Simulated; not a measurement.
# BSiGeH (triplet): one geometry, many settings

What do other methods and options give for BSiGeH (triplet) at this geometry, and how long do they take?

Method: the settings change from run to run; program: unnamed code, Gaussian basis.

21 further runs of the same task are left out: 9 that didn't finish, 12 set aside as unsound or not needed.

### Step 1. The system

The geometry is a PBE0/def2-TZVP stationary point (not a proven minimum). No spin-orbit coupling is included. The filled d shell of Ge may be among the frozen orbitals whatever the setting's name suggests; the logs give the count.

4 atoms, charge 0, spin multiplicity 3.

Atoms are counted from 1 here; the program's logs count them from 0.

Bond lengths: B1–Si2 1.918 Å, B1–Ge3 2.013 Å, Si2–Ge3 2.529 Å, Si2–H4 1.633 Å, Ge3–H4 1.770 Å. Angles: Si2–B1–Ge3 80.1°, B1–Si2–Ge3 51.6°, B1–Si2–H4 95.7°, Ge3–Si2–H4 44.1°, B1–Ge3–Si2 48.3°, B1–Ge3–H4 88.3°, Si2–Ge3–H4 40.0°, Si2–H4–Ge3 95.9°.

### Step 2. CCSD(T) on ROHF/6-31G

Input file in.yaml:

```yaml
crystal:
  periodic: [false, false, false]
  atoms:
    - {symbol: B, position_ang: [0.000000, 1.332119, 0.648825]}
    - {symbol: Si, position_ang: [0.000000, -0.240648, 1.745819]}
    - {symbol: Ge, position_ang: [0.000000, -0.087114, -0.778595]}
    - {symbol: H, position_ang: [0.000000, -1.304472, 0.506468]}
basis:
  gaussian: {orbitals: 6-31G}
magnetization: {spin_polarized: false, initial_magnetization: 2}
correlation: {method: ccsd_t, electrons: outside_noble_gas}
scf: {omitted_lower_state_checks: [cluster_reference]}
```

Started as:

```
$ dft run in.yaml --threads 1 --pin off --events-out ev --progress --plain --max-ram 2393MiB
```

The program printed:

```text
Functional definition: HF
  name "HF"
  cite "Fock, Z. Phys. 61, 126 (1930) doi:10.1007/BF01340294"
  parent pbe
  exchange = exact_x
  correlation = 0
these checks for a lower state are left out or cut short: cluster_reference
548 factors; integrals over basis functions are off by at most 3.1e-4 eV
mean field evaluation 1: about -65006.4527 eV, gradient 8.5e0 eV
mean field evaluation 2: about -65006.5302 eV, gradient 8.6e0 eV
mean field evaluation 4: about -65007.8119 eV, gradient 2.5e0 eV
mean field evaluation 8: about -65007.8844 eV, gradient 3.0e-1 eV
mean field evaluation 16: about -65001.3119 eV, gradient 2.3e1 eV
mean field evaluation 32: about -65006.9606 eV, gradient 6.5e0 eV
mean field evaluation 64: about -65007.3260 eV, gradient 5.2e-1 eV
mean field evaluation 96: about -65007.6393 eV, gradient 1.8e0 eV
mean field evaluation 128: about -65007.2721 eV, gradient 1.0e-3 eV
mean field -65007.88698982 eV, -2388.9957829474 hartree, gradient 1.7e-6 eV, S^2 2.000000; 14 other end points of the search recorded, 0 dependent functions left out
20 core orbitals not correlated: weight in the atoms' cores, before any rotation towards them, 0.998 or more for the frozen orbitals, at most 0.001 for the correlated occupied ones
reference -65007.88698982 eV, -2388.9957829474 hartree; 7, 5 occupied and 26, 28 virtual orbitals, 548 factors
second order -4.19352691 eV of doubles, -0.09463069 eV of singles
cycle   1  -4.54853582 eV  change   -2.6e-1 eV  update   9.7e-2
cycle   2  -4.80262026 eV  change   -2.5e-1 eV  update   3.8e-2
cycle   3  -4.86636396 eV  change   -6.4e-2 eV  update   2.0e-2
cycle   4  -4.87215146 eV  change   -5.8e-3 eV  update   8.4e-3
cycle   5  -4.87365796 eV  change   -1.5e-3 eV  update   3.7e-3
cycle   6  -4.87400700 eV  change   -3.5e-4 eV  update   2.1e-3
cycle   7  -4.87464716 eV  change   -6.4e-4 eV  update   1.2e-3
cycle   8  -4.87488855 eV  change   -2.4e-4 eV  update   6.8e-4
cycle   9  -4.87479291 eV  change    9.6e-5 eV  update   3.9e-4
cycle  10  -4.87483398 eV  change   -4.1e-5 eV  update   1.8e-4
cycle  11  -4.87480885 eV  change    2.5e-5 eV  update   8.3e-5
cycle  12  -4.87480318 eV  change    5.7e-6 eV  update   3.6e-5
cycle  13  -4.87477711 eV  change    2.6e-5 eV  update   1.7e-5
cycle  14  -4.87477345 eV  change    3.7e-6 eV  update   7.4e-6
perturbative correction -0.27892113 eV, -0.0102501624 hartree
Total energy: -65013.04068440 eV, -2389.1851777299 hartree
Checks for a lower state left out: cluster_reference
```

It took 4.5 s on 1 thread of Arm Neoverse V2, shared host.

From the report: correlation -5.1537 eV; T1 0.036; largest double amplitude 0.10.

### Step 3. BCCD(T) on ROHF/STO-3G

in.yaml: that of step 2 with these lines changed.

```diff
@@ -8,5 +8,5 @@
 basis:
-  gaussian: {orbitals: 6-31G}
+  gaussian: {orbitals: STO-3G}
 magnetization: {spin_polarized: false, initial_magnetization: 2}
-correlation: {method: ccsd_t, electrons: outside_noble_gas}
-scf: {omitted_lower_state_checks: [cluster_reference]}
+correlation: {method: bccd_t, electrons: valence}
+output: {forces: true}
```

Same command.

The program printed:

```text
Functional definition: HF
  name "HF"
  cite "Fock, Z. Phys. 61, 126 (1930) doi:10.1007/BF01340294"
  parent pbe
  exchange = exact_x
  correlation = 0
350 factors; integrals over basis functions are off by at most 7.9e-5 eV
mean field evaluation 1: about -64273.0114 eV, gradient 9.8e0 eV
mean field evaluation 2: about -64273.0349 eV, gradient 9.8e0 eV
mean field evaluation 4: about -64274.5161 eV, gradient 2.5e0 eV
mean field evaluation 8: about -64274.6657 eV, gradient 5.5e-4 eV
mean field evaluation 16: about -64274.6653 eV, gradient 8.4e-4 eV
mean field evaluation 32: about -64274.6902 eV, gradient 2.3e-2 eV
mean field evaluation 64: about -64274.6653 eV, gradient 3.3e-6 eV
mean field evaluation 96: about -64274.6653 eV, gradient 1.4e-5 eV
mean field evaluation 128: about -64271.0932 eV, gradient 2.4e-6 eV
mean field evaluation 160: about -64274.6922 eV, gradient 3.9e-3 eV
mean field evaluation 192: about -64274.6815 eV, gradient 2.8e-1 eV
mean field evaluation 224: about -64274.6904 eV, gradient 1.4e-1 eV
mean field evaluation 256: about -64270.8302 eV, gradient 1.0e0 eV
mean field evaluation 288: about -64274.6821 eV, gradient 1.4e-3 eV
mean field evaluation 320: about -64269.7076 eV, gradient 1.4e0 eV
mean field evaluation 352: about -64270.8739 eV, gradient 4.1e-1 eV
mean field evaluation 384: about -64274.6815 eV, gradient 2.5e-1 eV
mean field evaluation 416: about -64271.5254 eV, gradient 1.7e-1 eV
mean field evaluation 448: about -64269.6579 eV, gradient 3.3e-1 eV
mean field evaluation 480: about -64270.9875 eV, gradient 5.6e-1 eV
mean field evaluation 512: about -64271.7185 eV, gradient 1.6e0 eV
mean field -64274.69038776 eV, -2362.0513048003 hartree, gradient 1.6e-7 eV, S^2 2.000000; 18 other end points of the search recorded, 0 dependent functions left out
mean field evaluation 544: about -64273.0191 eV, gradient 9.1e0 eV
mean field evaluation 576: about -64275.0680 eV, gradient 1.3e-1 eV
mean field evaluation 608: about -64271.5432 eV, gradient 2.3e0 eV
mean field evaluation 640: about -64275.0697 eV, gradient 1.1e-1 eV
determinant -64274.69038776 eV, -2362.0513048003 hartree, with singles and doubles -64278.78428271 eV, -2362.2017526646 hartree
determinant -64274.68212465 eV, -2362.0510011368 hartree, with singles and doubles -64278.20908793 eV, -2362.1806146464 hartree
determinant -64274.66532286 eV, -2362.0503836822 hartree, with singles and doubles -64279.01431418 eV, -2362.2102061655 hartree
determinant -64272.62265924 eV, -2361.9753171786 hartree, with singles and doubles -64277.41811039 eV, -2362.1515467580 hartree
determinant -64271.52676968 eV, -2361.9350439804 hartree, with singles and doubles -64275.46479063 eV, -2362.0797635808 hartree
determinant -64271.09322040 eV, -2361.9191113381 hartree, with singles and doubles -64275.72655328 eV, -2362.0893831809 hartree
determinant -64270.97906892 eV, -2361.9149163485 hartree, with singles and doubles -64274.73436039 eV, -2362.0529207647 hartree
determinant -64274.69038776 eV, -2362.0513048003 hartree, with singles and doubles -64279.01642374 eV, -2362.2102836903 hartree
determinant -64274.66532286 eV, -2362.0503836822 hartree, with singles and doubles -64279.01686714 eV, -2362.2102999848 hartree
15 core orbitals not correlated: weight in the atoms' cores, before any rotation towards them, 1.000 or more for the frozen orbitals, at most 0.000 for the correlated occupied ones
reference -64274.66532286 eV, -2362.0503836822 hartree; 12, 10 occupied and 6, 8 virtual orbitals, 350 factors
second order -3.74955273 eV of doubles, -0.08811788 eV of singles
cycle   1  -4.34089100 eV  change    1.1e-2 eV  update   1.2e-2
cycle   2  -4.34347153 eV  change   -2.6e-3 eV  update   4.9e-3
cycle   3  -4.34406129 eV  change   -5.9e-4 eV  update   2.8e-3
cycle   4  -4.34248349 eV  change    1.6e-3 eV  update   1.4e-3
cycle   5  -4.34270525 eV  change   -2.2e-4 eV  update   6.6e-4
cycle   6  -4.34270772 eV  change   -2.5e-6 eV  update   3.7e-4
cycle   7  -4.34240014 eV  change    3.1e-4 eV  update   2.1e-4
cycle   8  -4.34231954 eV  change    8.1e-5 eV  update   1.0e-4
cycle   9  -4.34230062 eV  change    1.9e-5 eV  update   6.0e-5
cycle  10  -4.34228364 eV  change    1.7e-5 eV  update   3.9e-5
cycle  11  -4.34228758 eV  change   -3.9e-6 eV  update   2.2e-5
cycle  12  -4.34229053 eV  change   -3.0e-6 eV  update   1.4e-5
cycle  13  -4.34228897 eV  change    1.6e-6 eV  update   7.2e-6
cycle  14  -4.34229221 eV  change   -3.2e-6 eV  update   4.1e-6
cycle  15  -4.34229205 eV  change    1.6e-7 eV  update   2.3e-6
perturbative correction -0.27716737 eV, -0.0101857130 hartree
the calculation of the forces begins
Total energy: -64279.28478228 eV, -2362.2201456846 hartree
Atom 0 at     0.000000     1.332119     0.648825 Å, force     0.000000    -2.219647    -1.201251 eV/Å
Atom 1 at     0.000000    -0.240648     1.745819 Å, force    -0.000000     0.535212    -0.451494 eV/Å
Atom 2 at     0.000000    -0.087114    -0.778595 Å, force     0.000000     1.257280     1.954363 eV/Å
Atom 3 at     0.000000    -1.304472     0.506468 Å, force    -0.000000     0.427155    -0.301618 eV/Å
Dipole moment:    -0.000000    -0.201820     0.172047 e Å
```

It took 8 s on 1 thread of Arm Neoverse V2, shared host.

From the report: correlation -4.6195 eV; largest double amplitude 0.14.

### Step 4. MP2 on UHF/cc-pVDZ

in.yaml: that of step 3 with these lines changed.

```diff
@@ -8,5 +8,6 @@
 basis:
-  gaussian: {orbitals: STO-3G}
-magnetization: {spin_polarized: false, initial_magnetization: 2}
-correlation: {method: bccd_t, electrons: valence}
+  gaussian: {orbitals: cc-pVDZ}
+magnetization: {spin_polarized: true, initial_magnetization: 2}
+hamiltonian: {pseudopotentials: {relativity: none}}
+correlation: {method: mp2, electrons: outside_noble_gas}
 output: {forces: true}
```

The command is unchanged.

The program printed:

```text
Functional definition: HF
  name "HF"
  cite "Fock, Z. Phys. 61, 126 (1930) doi:10.1007/BF01340294"
  parent pbe
  exchange = exact_x
  correlation = 0
690 factors; integrals over basis functions are off by at most 1.3e-3 eV
mean field evaluation 1: about -65016.8620 eV, gradient 8.3e0 eV
mean field evaluation 2: about -65016.8996 eV, gradient 8.3e0 eV
mean field evaluation 4: about -65018.2484 eV, gradient 2.6e0 eV
mean field evaluation 8: about -65018.4613 eV, gradient 3.1e-1 eV
mean field evaluation 16: about -65018.4709 eV, gradient 4.4e-6 eV
mean field evaluation 32: about -65017.7489 eV, gradient 2.8e-1 eV
mean field evaluation 64: about -65018.4438 eV, gradient 4.1e-1 eV
mean field evaluation 96: about -65017.7502 eV, gradient 1.3e-2 eV
mean field -65018.47090784 eV, -2389.3847347606 hartree, gradient 4.4e-6 eV, S^2 2.101877; 12 other end points of the search recorded, 0 dependent functions left out
20 core orbitals not correlated: weight in the atoms' cores, before any rotation towards them, 1.000 or more for the frozen orbitals, at most 0.000 for the correlated occupied ones
reference -65018.47090784 eV, -2389.3847347606 hartree; 7, 5 occupied and 37, 39 virtual orbitals, 690 factors
second order -6.18354283 eV of doubles, -0.00000000 eV of singles
the calculation of the forces begins
Total energy: -65024.65445067 eV, -2389.6119757683 hartree
Atom 0 at     0.000000     1.332119     0.648825 Å, force     0.000000     0.599869    -0.108840 eV/Å
Atom 1 at     0.000000    -0.240648     1.745819 Å, force     0.000000    -0.436812     0.694910 eV/Å
Atom 2 at     0.000000    -0.087114    -0.778595 Å, force    -0.000000    -0.222608    -0.511106 eV/Å
Atom 3 at     0.000000    -1.304472     0.506468 Å, force     0.000000     0.059550    -0.074964 eV/Å
Dipole moment:     0.000000    -0.203960    -0.139078 e Å
```

It took 8 s on 1 thread of Arm Neoverse V2, shared host.

From the report: ⟨S²⟩ of the determinant 2.102 (pure triplet: 2.00).

### Step 5. NEVPT2(16,9)/STO-3G

Input file in.yaml:

```yaml
crystal:
  periodic: [false, false, false]
  atoms:
    - {symbol: B, position_ang: [0.000000, 1.332119, 0.648825]}
    - {symbol: Si, position_ang: [0.000000, -0.240648, 1.745819]}
    - {symbol: Ge, position_ang: [0.000000, -0.087114, -0.778595]}
    - {symbol: H, position_ang: [0.000000, -1.304472, 0.506468]}
basis:
  gaussian: {orbitals: STO-3G}
magnetization: {spin_polarized: false, initial_magnetization: 2}
correlation: {method: sc_nevpt2, electrons: all, active_space: {window: {electrons: 16, orbitals: 9}, states: [{multiplicity: 3, weights: [0.5, 0.5, 0.5, 1]}], root: 0}}
scf: {lower_state_search: off}
```

Launched as before.

The program printed:

```text
Functional definition: HF
  name "HF"
  cite "Fock, Z. Phys. 61, 126 (1930) doi:10.1007/BF01340294"
  parent pbe
  exchange = exact_x
  correlation = 0
these checks for a lower state are left out or cut short: stability, starts, cluster_reference, orbital_swaps, neighbouring_geometries, increment
508 factors; integrals over basis functions are off by at most 3.5e-8 eV
mean field evaluation 1: about -64273.0095 eV, gradient 9.8e0 eV
mean field evaluation 2: about -64273.0350 eV, gradient 9.8e0 eV
mean field evaluation 4: about -64274.5163 eV, gradient 2.5e0 eV
mean field evaluation 8: about -64274.6659 eV, gradient 5.5e-4 eV
mean field -64274.66553017 eV, -2362.0503913005 hartree, gradient 1.0e-5 eV, S^2 2.000000; 0 other end points of the search recorded, 0 dependent functions left out
reference -64274.66553017 eV, -2362.0503913005 hartree; 27, 25 occupied and 6, 8 virtual orbitals, 508 factors
state -64274.45166434 eV, -2362.0425318766 hartree
state -64274.27925019 eV, -2362.0361957734 hartree
state -64272.50127151 eV, -2361.9708562619 hartree
state -64271.19856669 eV, -2361.9229827428 hartree
state -64274.45166434 eV, -2362.0425318766 hartree; corrected -64277.02540121 eV, -2362.1371149619 hartree
state -64274.27925019 eV, -2362.0361957734 hartree; corrected -64278.25361743 eV, -2362.1822510753 hartree
state -64272.50127151 eV, -2361.9708562619 hartree; corrected -64276.55450771 eV, -2362.1198099448 hartree
state -64271.19856669 eV, -2361.9229827428 hartree; corrected -64274.04141036 eV, -2362.0274553209 hartree
WARN: 3 active orbitals are nearly empty or full. The corrections depend on them more than the energy does, and are more stable in an active space without them
Total energy: -64277.02540121 eV, -2362.1371149619 hartree
Checks for a lower state left out: stability, starts, cluster_reference, orbital_swaps, neighbouring_geometries, increment
```

Run time: 1.8 s. Hardware: 1 thread of Arm Neoverse V2, shared host.

From the report: 81 determinants; active occupations (of the averaged states) 2.00, 2.00, 2.00, 2.00, 2.00, 1.80, 1.40, 1.40, 1.40. The report marks this result as in doubt.

### Step 6. HF/cc-pVDZ

Input file in.yaml:

```yaml
crystal:
  periodic: [false, false, false]
  atoms:
    - {symbol: B, position_ang: [0.000000, 1.332119, 0.648825]}
    - {symbol: Si, position_ang: [0.000000, -0.240648, 1.745819]}
    - {symbol: Ge, position_ang: [0.000000, -0.087114, -0.778595]}
    - {symbol: H, position_ang: [0.000000, -1.304472, 0.506468]}
basis:
  gaussian: {orbitals: cc-pVDZ}
magnetization: {spin_polarized: false, initial_magnetization: 2}
hamiltonian: {xc: hf, pseudopotentials: {relativity: none}}
scf: {lower_state_search: full}
output: {orbitals: {seedname: orbitals}}
```

Launched as before.

The program printed:

```text
Functional definition: HF
  name "HF"
  cite "Fock, Z. Phys. 61, 126 (1930) doi:10.1007/BF01340294"
  parent pbe
  exchange = exact_x
  correlation = 0
690 factors; integrals over basis functions are off by at most 1.3e-3 eV
mean field evaluation 1: about -65016.8307 eV, gradient 9.4e0 eV
mean field evaluation 2: about -65016.8667 eV, gradient 9.4e0 eV
mean field evaluation 4: about -65018.0866 eV, gradient 3.1e0 eV
mean field evaluation 8: about -65018.2236 eV, gradient 3.1e-1 eV
mean field evaluation 16: about -65011.9470 eV, gradient 2.3e1 eV
mean field evaluation 32: about -65017.4273 eV, gradient 5.1e0 eV
mean field evaluation 64: about -65016.5020 eV, gradient 1.1e1 eV
mean field evaluation 96: about -65017.6421 eV, gradient 8.6e-3 eV
mean field evaluation 128: about -64948.0114 eV, gradient 2.2e2 eV
mean field evaluation 160: about -65017.2251 eV, gradient 6.5e0 eV
mean field evaluation 192: about -65017.6421 eV, gradient 5.3e-4 eV
mean field evaluation 224: about -65016.3137 eV, gradient 1.9e0 eV
mean field evaluation 256: about -65017.6421 eV, gradient 2.4e-4 eV
mean field -65018.22677546 eV, -2389.3757630613 hartree, gradient 2.5e-5 eV, S^2 2.000000; 9 other end points of the search recorded, 0 dependent functions left out
reference -65018.22677546 eV, -2389.3757630613 hartree; 27, 25 occupied and 37, 39 virtual orbitals, 690 factors
Total energy: -65018.22677546 eV, -2389.3757630613 hartree
```

Run time: 5.5 s. Hardware: 1 thread of Arm Neoverse V2, shared host.

### Step 7. HF/cc-pVDZ

in.yaml: that of step 6 with these lines changed.

```diff
@@ -10,4 +10,3 @@
 magnetization: {spin_polarized: false, initial_magnetization: 2}
-hamiltonian: {xc: hf, pseudopotentials: {relativity: none}}
-scf: {lower_state_search: full}
+hamiltonian: {xc: hf}
 output: {orbitals: {seedname: orbitals}}
```

The command is unchanged.

The program printed:

```text
Functional definition: HF
  name "HF"
  cite "Fock, Z. Phys. 61, 126 (1930) doi:10.1007/BF01340294"
  parent pbe
  exchange = exact_x
  correlation = 0
690 factors; integrals over basis functions are off by at most 1.3e-3 eV
mean field evaluation 1: about -65016.8307 eV, gradient 9.4e0 eV
mean field evaluation 2: about -65016.8667 eV, gradient 9.4e0 eV
mean field evaluation 4: about -65018.0866 eV, gradient 3.1e0 eV
mean field evaluation 8: about -65018.2236 eV, gradient 3.1e-1 eV
mean field evaluation 16: about -65011.9470 eV, gradient 2.3e1 eV
mean field evaluation 32: about -65017.4273 eV, gradient 5.1e0 eV
mean field evaluation 64: about -65016.5020 eV, gradient 1.1e1 eV
mean field evaluation 96: about -65017.6421 eV, gradient 8.6e-3 eV
mean field -65018.22677546 eV, -2389.3757630613 hartree, gradient 2.5e-5 eV, S^2 2.000000; 3 other end points of the search recorded, 0 dependent functions left out
reference -65018.22677546 eV, -2389.3757630613 hartree; 27, 25 occupied and 37, 39 virtual orbitals, 690 factors
Total energy: -65018.22677546 eV, -2389.3757630613 hartree
```

It took 2.9 s on 1 thread of Arm Neoverse V2, shared host.

(Part 1 of 2 ends here.)
